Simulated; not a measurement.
**AgCl: geometry and frequencies at several levels**

Aim: geometry and frequencies at several levels, for AgCl, with the cost of each level.

Computed with an electronic-structure code (the levels named in each step, unless a step's input says otherwise).

## (1) The starting structure

Bond lengths: Cl1–Ag2 2.210 Å.

Coordinates:

```xyz
2

Cl    0.0000    0.0000    0.0000
Ag    0.0000    0.0000    2.2098
```

## (2) A rough first relaxation, PBE-D4/def2-SVP

input.yaml reads:

```yaml
crystal:
  periodic: [false, false, false]
  atoms:
    - { symbol: Cl, position_ang: [0.0, 0.0, 0.0] }
    - { symbol: Ag, position_ang: [0.0, 0.0, 2.20983] }
basis:
  gaussian: { orbitals: def2-SVP }
hamiltonian:
  xc: pbe
  dispersion: d4
relax:
  f_tol: 0.03
  max_steps: 200
```

Started as:

```sh
dft run input.yaml --threads 1 --pin off --max-ram 2560MiB --backend cpu --events-out ev --progress --plain --runs-dir out
```

The runs that follow: Relaxation, HF/def2-SVP; Frequencies, HF/def2-SVP; Relaxation, LDA/def2-SVP; Frequencies, LDA/def2-SVP; Relaxation, PBE-D4/def2-SVP; Frequencies, PBE-D4/def2-SVP.

Q: Predict the outcome of this session. Wanted: Cl1–Ag2 at PBE-D4/def2-SVP; frequencies at PBE-D4/def2-SVP.

**Answer**, as computed:

```
                      quantity     value
    Cl1–Ag2 at PBE-D4/def2-SVP   2.301 Å
frequencies at PBE-D4/def2-SVP  335 cm⁻¹
```

In words: The Cl1–Ag2 distance spreads over 0.132 Å, from LDA/def2-SVP (shortest) to HF/def2-SVP. Measured dipole moment of AgCl: 6.08 D (Liu, Meijer, Perez-Rios, Phys. Chem. Chem. Phys. 22 (2020) 24191). This calculation gives 4.51 D (-25.8 %). So large a miss can be the level of theory's own, or it may mean another phase, state or a wrong row. That is PBE-D4/def2-SVP. No mode is imaginary, so the geometry is a minimum. Heavy atoms carry effective core potentials in def2 sets, and spin-orbit coupling is left out.

**Sources of the measured values.**

Liu, Meijer, Perez-Rios, Phys. Chem. Chem. Phys. 22 (2020) 24191 reports, for the gas of AgCl: dipole moment 6.08 D.

Timing: 7 timed runs behind this (inputs of 2 atoms) took 2.4 to 7.6 s of wall time each (median 3.1 s), on one thread of Intel Xeon Platinum 8375C (Ice Lake). For example: LDA/def2-SVP relaxation, 2.6 s; PBE-D4/def2-SVP relaxation, 3.1 s; LDA/def2-SVP vibrational analysis, 5.3 s; PBE-D4/def2-SVP vibrational analysis, 7.6 s. This isn't a like-for-like benchmark. The hosts were shared, and the program was a development build.
